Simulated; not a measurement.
# Ti: response to strain

Aim: deform Ti (zz strain of +1 %) and compute stress, forces and field gradients with LAPW, PAW and all-electron datasets made for the crystal.

Program: an electronic-structure code. Level of theory: DFT PBEsol, scalar-relativistic. These are calculated values, not measurements.

## 1. The system as given

It takes space group P6_3/mmc (No. 194, hexagonal). The conventional cell has a = 2.950 Å, b = 2.950 Å, c = 4.686 Å, α = 90.00°, β = 90.00°, γ = 120.00°. Around Ti (site symmetry -6m2) lie 12 Ti at 2.90 to 2.95 Å.

As a file:

```
CELL_PARAMETERS angstrom
2.95000 0.00000 0.00000
-1.47500 2.55477 0.00000
0.00000 0.00000 4.68600
ATOMIC_POSITIONS crystal
Ti 0.33333 0.66667 0.25000
Ti 0.66667 0.33333 0.75000
```

Atoms are numbered in the order of the input: Ti1, Ti2.

## 2. The deformed structure

Space group P6_3/mmc before, P6_3/mmc after.

## 3. LAPW, all electrons

Contents of input.yaml:

```yaml
crystal:
  lattice:
    - [2.9499978604, 0.0, 0.0]
    - [-1.4749989302, 2.5547730882, 0.0]
    - [0.0, 0.0, 4.73286]
  atoms:
    - { symbol: Ti, position: [0.3333333333, 0.6666666667, 0.25] }
    - { symbol: Ti, position: [0.6666666667, 0.3333333333, 0.75] }
kpoints:
  mp_grid: { grid: [14, 14, 8] }
  band_path:
    path:
      - [0.0, 0.0, 0.0]
      - [0.5, 0.0, 0.0]
      - [0.3333333333, 0.3333333333, 0.0]
      - [0.0, 0.0, 0.0]
      - [0.0, 0.0, 0.5]
      - [0.5, 0.0, 0.5]
      - [0.3333333333, 0.3333333333, 0.5]
      - [0.0, 0.0, 0.5]
      - [0.5, 0.0, 0.5]
    npoints: 5
scf:
  occupations: { method: fermi_dirac, width: 0.05 }
hamiltonian:
  xc: pbesol
  pseudopotentials: { kind: all_electron, lapw: { basis_error: 0.00025 } }
output:
  forces: true
  stress: true
  eigenvalues: true
```

Launch:

```console
$ dft run input.yaml --threads 1 --pin off --max-ram 3072MiB --backend cpu --events-out ev --progress --plain --runs-dir out
```

What it wrote, cut to the lines that bear on the results:

```text
LAPW: plane waves up to 8.113 Å⁻¹, error target 2.5e-4 eV per atom; small_component_spin mean_spin; Ti in spheres of 1.458 Å, 12 of its electrons in bands, Dirac shells []
[...]
Pseudopotentials: kind: all_electron
Pseudopotential: Ti, LAPW, valence charge 12, Koelling and Harmon's equation, gaussian nucleus
Functional definition: PBEsol
[...]
Crystal: 2 atoms, lattice volume = 35.670 Å³
Basis set: ecut = 250.77102407375688 eV, 313 PW (Γ), exchange–correlation at level 2
Bands: 16, of which v1, the nominal top of the filled ones, is band 12 counted from 1 (11 counted from 0)
Symmetry: 24 space group operations
Space group: P63/mmc (ITA 194), of the structure as read, at distance tolerance 3.3e-5 Å
k-points: 120 of 1568
[...]
SCF iter   1: F=—  HF=-46415.519374 eV  |F-HF|=—  |Δ(HF+E_count)|=         —  Δρ=2.55e-2  dr2=1.71e-1  ethr=7.07e-4  ⟨swp⟩=2.7  Hψ=13673  notcnv=0
[...]
the basis was enlarged: its passes take 1.3 MiB over the memory plan, 1 of 1 planned eigensolver slots
[...]
SCF iter   6: F=-46415.102064 eV  HF=-46415.102064 eV  |F-HF|=1.09e-8  |Δ(HF+E_count)|=   1.38e-6  Δρ=4.72e-6  dr2=6.31e-9  ethr=4.92e-9  ⟨swp⟩=3.0  Hψ=6495  notcnv=0
[...]
NSCF: frozen V_eff on 41 k-points
SCF converged after 6 iterations
Free energy (F): -46415.102064 eV
[...]
E sigma→0 (E₀):  -46415.093527 eV
Entropy (-TS):   -0.017074 eV (-8.537 meV/atom)
Fermi energy:    13.241904 eV
[...]
--- Forces (eV/Å), atoms counted from 1 ---
  atom   1  Ti     0.00000000    -0.00000000     0.00000000
  atom   2  Ti     0.00000000     0.00000000     0.00000000
[...]
--- Stress (GPa, compression-positive) ---
       -6.322364       0.000000       0.000000
        0.000000      -6.322364       0.000000
        0.000000       0.000000      -7.903982
  P = ⅓ Tr σ = -6.8496 GPa (-68.496 kbar)
--- Band table (eV; the first three rows and the last of 120) ---
  k-point 0: bands = ["-43.3826", "-43.2621", "-20.0550", "-19.4527", "-19.4527", "-19.4093", "-19.3640", "-19.3640", "7.1118", "10.6061", "13.8349", "14.0218", "14.0218", "14.0425", "14.4834", "14.4834"]
[...]
```

Wall time 14 s (1 thread of Intel Xeon 6975P-C (Granite Rapids), shared host); peak memory 0.46 GiB.

Read from it: pressure -6.85 GPa; no gap.

## 4. PAW with frozen cores

Contents of input.yaml:

```yaml
crystal:
  lattice:
    - [2.9499978604, 0.0, 0.0]
    - [-1.4749989302, 2.5547730882, 0.0]
    - [0.0, 0.0, 4.73286]
  atoms:
    - { symbol: Ti, position: [0.3333333333, 0.6666666667, 0.25] }
    - { symbol: Ti, position: [0.6666666667, 0.3333333333, 0.75] }
kpoints:
  mp_grid: { grid: [14, 14, 8] }
scf:
  occupations: { method: fermi_dirac, width: 0.05 }
hamiltonian:
  xc: pbesol
  pseudopotentials: { kind: paw }
output:
  forces: true
  stress: true
  eigenvalues: true
  efg: { contact_densities: true }
  write_density: true
  write_potential: true
  elf: true
  volumetric_format: npy
```

Launch:

```console
$ dft run input.yaml --threads 1 --pin off --max-ram 3072MiB --backend cpu --events-out ev --progress --plain --runs-dir out
```

What it wrote, cut to the lines that bear on the results:

```text
[...]
Pseudopotentials: kind: paw
Pseudopotential: Ti, paw, valence charge 12, recommended cutoff 420 eV (normal)
Functional definition: PBEsol
[...]
Crystal: 2 atoms, lattice volume = 35.670 Å³
Basis set: ecut = 420 eV, 687 PW (Γ), exchange–correlation on 40×40×64 points (8 copies of the dense FFT grid, shifted against one another)
Bands: 16, of which v1, the nominal top of the filled ones, is band 12 counted from 1 (11 counted from 0)
Symmetry: 24 space group operations
Space group: P63/mmc (ITA 194), of the structure as read, at distance tolerance 3.3e-5 Å
k-points: 120 of 1568
[...]
SCF iter   1: F=—  HF=-4947.756316 eV  |F-HF|=—  |Δ(HF+E_count)|=         —  Δρ=8.11e-3  dr2=1.78e-2  ethr=1.77e-3  ⟨swp⟩=4.1  Hψ=7768  notcnv=0
[...]
  atom   1  Ti    -0.00000000    -0.00000000     0.00000000
  atom   2  Ti     0.00000000     0.00000000     0.00000000
[...]
--- Stress (GPa, compression-positive) ---
       -6.312350       0.000000       0.000000
       -0.000000      -6.312350       0.000000
        0.000000       0.000000      -7.894732
  P = ⅓ Tr σ = -6.8398 GPa (-68.398 kbar)
--- PAW observables at the nuclei: V_zz in 10²¹ V/m², potentials from the cell's mean, atoms counted from 1 ---
  atom   1  Ti V_zz =    +1.615376   η = 0.0000   by run symmetry: allowed
            electrostatic potential = -2530.472505 V   contact ρ = 56644.954737 e/Å³
  atom   2  Ti V_zz =    +1.615376   η = 0.0000   by run symmetry: allowed
            electrostatic potential = -2530.472505 V   contact ρ = 56644.954737 e/Å³
--- Band table (eV; the first three rows and the last of 120) ---
  k-point 0: bands = ["-43.7849", "-43.6645", "-20.4573", "-19.8535", "-19.8535", "-19.8113", "-19.7647", "-19.7647", "6.7093", "10.2041", "13.4317", "13.6196", "13.6196", "13.6396", "14.0814", "14.0814"]
[...]
```

Run time: 2.9 s. Hardware: 1 thread of Intel Xeon 6975P-C (Granite Rapids), shared host; peak memory 0.43 GiB.

Result: pressure -6.84 GPa; no gap; Vzz Ti1 1.62 (η = 0.00) (10²¹ V/m²).

Density in a lattice plane of the grid's cell (edges 2.95 and 4.73 Å, at 0.333 of the third edge), which holds Ti.

Ten even steps from '0' (0.17 e/Å³) to '9' (10.04 e/Å³):
```
00000000000000
00000000111100
00000002455310
00000014788630
00000025899741
00000014788630
00000002455310
00000000111100
00000000000000
00000000000000
00000000000000
00000000000000
00000000000000
00000000000000
00000000000000
00000000000000
00000000000000
00000000000000
00000000000000
00000000000000
```
Columns run along the first of these edges and rows up along the second, over one cell in 14 and 20 even steps from the bottom left corner. Atoms in the plane (fractional): Ti at (0.67, 0.75).

ELF in the same plane.

Values, 12 rows by 8 columns:
```
0.18 0.46 0.37 0.13 0.21 0.44 0.39 0.14
0.12 0.30 0.21 0.21 0.59 0.54 0.58 0.50
0.17 0.23 0.17 0.34 0.58 0.06 0.19 0.64
0.12 0.30 0.21 0.21 0.59 0.54 0.58 0.50
0.18 0.46 0.37 0.13 0.21 0.44 0.39 0.14
0.33 0.39 0.37 0.30 0.23 0.21 0.22 0.25
0.18 0.12 0.13 0.24 0.48 0.62 0.60 0.39
0.12 0.17 0.15 0.14 0.42 0.70 0.64 0.28
0.16 0.32 0.28 0.15 0.37 0.69 0.63 0.24
0.12 0.17 0.15 0.14 0.42 0.70 0.64 0.28
0.18 0.12 0.13 0.24 0.48 0.62 0.60 0.39
0.33 0.39 0.37 0.30 0.23 0.21 0.22 0.25
```
Columns run along the first of these edges and rows up along the second, over one cell in 8 and 12 even steps from the bottom left corner. Atoms in the plane (fractional): Ti at (0.67, 0.75).

Both are smooth fields of the valence electrons: close to the nuclei they are not physical.

Maxima of ELF outside the ion cores: 0.76 between the atoms, 2.1 Å from Ti.

## 5. Datasets made for this crystal

Edit input.yaml of step 4 so:

```diff
@@ -14,3 +14,3 @@
   xc: pbesol
-  pseudopotentials: { kind: paw }
+  pseudopotentials: { kind: all_electron, datasets: crystal }
 output:
@@ -20,5 +20 @@
   efg: { contact_densities: true }
-  write_density: true
-  write_potential: true
-  elf: true
-  volumetric_format: npy
```

Launch:

```console
$ dft run input.yaml --threads 1 --pin off --max-ram 3072MiB --backend cpu --events-out ev --progress --plain --runs-dir out
```

What it wrote, cut to the lines that bear on the results:

```text
[...]
band count auto-derived: 13 (N_el = 8.0; filled up to band 4; 8 by the electrons, moments and atoms)
[...]
Pseudopotentials: kind: all_electron
Pseudopotential: Ti, paw, valence charge 12, recommended cutoff 260 eV (normal), Koelling and Harmon's equation, gaussian nucleus
Functional definition: PBEsol
[...]
Crystal: 2 atoms, lattice volume = 35.670 Å³
Basis set: ecut = 260 eV, 313 PW (Γ), exchange–correlation on 32×32×50 points (8 copies of the dense FFT grid, shifted against one another)
Bands: 13, of which v1, the nominal top of the filled ones, is band 4 counted from 1 (3 counted from 0)
Symmetry: 24 space group operations
Space group: P63/mmc (ITA 194), of the structure as read, at distance tolerance 3.3e-5 Å
k-points: 120 of 1568
[...]
  atom   1  Ti     0.00000000    -0.00000000     0.00000000
  atom   2  Ti     0.00000000     0.00000000     0.00000000
[...]
--- Stress (GPa, compression-positive) ---
       -6.322491       0.000000       0.000000
        0.000000      -6.322491       0.000000
        0.000000       0.000000      -7.903693
  P = ⅓ Tr σ = -6.8496 GPa (-68.496 kbar)
  It holds what live shells' own plane waves past their cutoff add
--- PAW observables at the nuclei: V_zz in 10²¹ V/m², potentials from the cell's mean, atoms counted from 1 ---
  atom   1  Ti V_zz =    +1.597522   η = 0.0000   by run symmetry: allowed
            electrostatic potential = -2529.034815 V   contact ρ = 56691.866469 e/Å³
  atom   2  Ti V_zz =    +1.597522   η = 0.0000   by run symmetry: allowed
            electrostatic potential = -2529.034815 V   contact ρ = 56691.866469 e/Å³
--- Band table (eV; the first three rows and the last of 120) ---
  k-point 0: bands = ["7.1118", "10.6061", "13.8350", "14.0218", "14.0218", "14.0426", "14.4834", "14.4834", "14.8851", "14.8851", "16.3202"]
[...]
```

Run time: 8.8 s. Hardware: 1 thread of Intel Xeon 6975P-C (Granite Rapids), shared host; peak memory 0.48 GiB.

Read from it: pressure -6.85 GPa; no gap; Vzz Ti1 1.60 (η = 0.00) (10²¹ V/m²).

## 6. Side by side

Stress (GPa, compression positive):

```
          method     xx     yy     zz    yz    xz    xy
            LAPW  -6.32  -6.32  -7.90  0.00  0.00  0.00
             PAW  -6.31  -6.31  -7.89  0.00  0.00  0.00
crystal datasets  -6.32  -6.32  -7.90  0.00  0.00  0.00
```

| method | pressure (GPa) | Vzz Ti1 (10²¹ V/m²) | SCF cycles, all passes |
| --- | --- | --- | --- |
| LAPW | -6.85 | – | 6 |
| PAW | -6.84 | 1.62 | 6 |
| crystal datasets | -6.85 | 1.60 | 7 |

## 7. What came out

| quantity | value |
| --- | --- |
| pressure | LAPW -6.85, PAW -6.84, crystal datasets -6.85 GPa |
| largest shear or deviatoric stress (LAPW) | 1.05 GPa |

The largest part of the stress beyond the pressure is 1.05 GPa in size, in the zz component; the atoms are carried along and not relaxed. No run of the undeformed cell stands beside it, so the pressure holds what the given cell had before the change. PAW: stress within 0.01 GPa of LAPW. Crystal datasets: stress within 0.01 GPa of LAPW.
